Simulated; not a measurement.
# SnTeSe: one candidate of a structure search

The task: take a trial cell of SnTeSe to zero force and stress.

Program: an electronic-structure code. Level of theory: DFT PBE, scalar-relativistic, plane waves, PAW. These are calculated values, not measurements.

## Step 1: Starting point

Symmetry: P-6m2, No. 187, hexagonal system. Conventional cell: a = 4.819 Å, b = 4.819 Å, c = 4.771 Å, α = 90.00°, β = 90.00°, γ = 120.00°. Sn (site symmetry -6m2) is surrounded by 3 Se at 2.78 Å and 6 Te at 3.66 Å. Te (site symmetry -6m2) is surrounded by 6 Sn at 3.66 Å and 6 Se at 3.66 Å. 

Coordinates:

```cif
data_structure
_symmetry_space_group_name_H-M 'P-6m2'
_symmetry_Int_Tables_number 187
_cell_length_a 4.8186
_cell_length_b 4.8186
_cell_length_c 4.7705
_cell_angle_alpha 90.000
_cell_angle_beta 90.000
_cell_angle_gamma 120.000
_cell_volume 95.93
loop_
_atom_site_label
_atom_site_type_symbol
_atom_site_symmetry_multiplicity
_atom_site_Wyckoff_symbol
_atom_site_fract_x
_atom_site_fract_y
_atom_site_fract_z
_atom_site_occupancy
Sn1 Sn 1 f 0.66667 0.33333 0.50000 1
Te1 Te 1 a 0.00000 0.00000 0.00000 1
Se1 Se 1 d 0.33333 0.66667 0.50000 1
```

Recipe of the guess: species swapped into a database cell of HoZnSi (P-6m2, No. 187), with Te on the Ho sites, Sn on the Zn sites and Se on the Si sites. Its size is a rough estimate.

## Step 2: The guess as it stands, on a coarse mesh

input.yaml

```yaml
crystal:
  lattice:
    - [4.81863666, 0.0, 0.0]
    - [-2.40931833, 4.17306176, 0.0]
    - [0.0, 0.0, 4.77052724]
  atoms:
    - { symbol: Sn, position: [0.66666667, 0.33333333, 0.5] }
    - { symbol: Te, position: [0.0, 0.0, 0.0] }
    - { symbol: Se, position: [0.33333333, 0.66666667, 0.5] }
basis:
  ecutwfc: 420
kpoints:
  mp_grid: { grid: [6, 6, 4] }
hamiltonian:
  xc: pbe
scf:
  occupations: { method: gaussian, width: 0.1 }
  lower_state_search: "off"
output:
  forces: true
  stress: true
  eigenvalues: true
```

Run with:

```console
$ dft run input.yaml --threads 1 --pin off --max-ram 2560MiB --backend cpu --events-out ev --progress --plain --runs-dir out
```

Output (excerpt; [...] marks lines left out):

```text
Warning: RAYON_NUM_THREADS=1 ignored (pool sized by the plan → 1); use --threads N
[...]
Pseudopotentials: kind: paw
Pseudopotential: Sn, paw, valence charge 14, recommended cutoff 420 eV (normal), Sn.paw
Pseudopotential: Te, paw, valence charge 16, recommended cutoff 420 eV (normal), Te.paw
Pseudopotential: Se, paw, valence charge 16, recommended cutoff 420 eV (normal), Se.paw
Functional definition: PBE
[...]
Crystal: 3 atoms, lattice volume = 95.928 Å³
Basis set: ecut = 420 eV, 1839 PW (Γ), exchange–correlation on 72×72×64 points (8 copies of the dense FFT grid, shifted against one another)
Bands: 28, of which v1, the nominal top of the filled ones, is band 23 counted from 1 (22 counted from 0)
[...]
SCF iter   6: F=-18472.574715 eV  HF=-18472.574715 eV  |F-HF|=1.16e-8  |Δ(HF+E_count)|=   4.63e-7  Δρ=7.24e-6  dr2=5.74e-8  ethr=2.17e-10  ⟨swp⟩=7.8  Hψ=2859  notcnv=0
[...]
SCF converged after 6 iterations
Free energy (F): -18472.574715 eV
[...]
E sigma→0 (E₀):  -18472.569434 eV
Entropy (-TS):   -0.010561 eV (-3.520 meV/atom)
Fermi energy:    7.355415 eV
[...]
--- Forces (eV/Å), atoms counted from 1 ---
  atom   1  Sn    -0.00000000    -0.00000000     0.00000000
  atom   2  Te     0.00000000     0.00000000     0.00000000
  atom   3  Se     0.00000000     0.00000000     0.00000000
[...]
--- Stress (GPa, compression-positive) ---
       -0.616578      -0.000000       0.000000
       -0.000000      -0.616578       0.000000
        0.000000       0.000000      -4.166960
  P = ⅓ Tr σ = -1.8000 GPa (-18.000 kbar)
--- Band table (eV; the first three rows and the last of 21) ---
[...]
```

Run time: 16 s. Hardware: 1 thread of Intel Xeon at 2.50GHz (Skylake/Cascade Lake), shared host; peak memory 0.38 GiB.

Read-out: pressure -1.8 GPa, largest force 0.00 eV/Å, gap on this mesh none (metal). The coarse relaxation is skipped.

(Part 1 of 3 ends here.)
